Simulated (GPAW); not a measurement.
Runs of GPAW 26.7.0 on VGe3. The structure is cubic, space group Pm-3n (No. 223). The conventional cell has a = 4.768 Å, b = 4.768 Å, c = 4.768 Å, α = 90.00°, β = 90.00°, γ = 90.00°. Around Ge (site symmetry -4m2) lie 2 Ge at 2.38 Å and 4 V at 2.67 Å. Around V (site symmetry m-3) lie 12 Ge at 2.67 Å. 

```tsv
level	U	pressure (GPa)	moment (μB)
PBEsol+U	V d U = 1 eV	(a)	2.70
PBEsol+U	V d U = 4 eV	32.1	4.22
PBEsol+U	V d U = 2 eV	25.6	3.01
PBEsol+U	V d U = 3 eV	28.5	3.61
PBEsol+U	V d U = 6 eV	39.4	5.04
PBEsol+U	V d U = 8 eV	46.2	5.57
PBEsol	-	22.6	(b)
```

Alike in all rows: task band structure; potentials or basis PAW data sets generated in the run's folder for this functional, pw; spin collinear, ferromagnetic start; cell as given; k mesh 5 × 5 × 5; cutoff (eV) 600; smearing fermi-dirac 0.05 eV.

**Question.** Fill in the values left out.

**Answer.** (a) 24.0; (b) 2.34.

Caveats: the U is typed as a test and isn't derived for this compound (some runs); the pressure on the cell as given is tens of GPa (some runs).

Wall times with 8 atoms in the input: PBEsol+U band structure (6 runs), 4.5 to 5.1 min each; PBEsol band structure, 4.8 min. They ran on one thread of AMD EPYC 9R45 (Zen 5). Each time covers all that its run computed. The hosts were shared with other jobs.
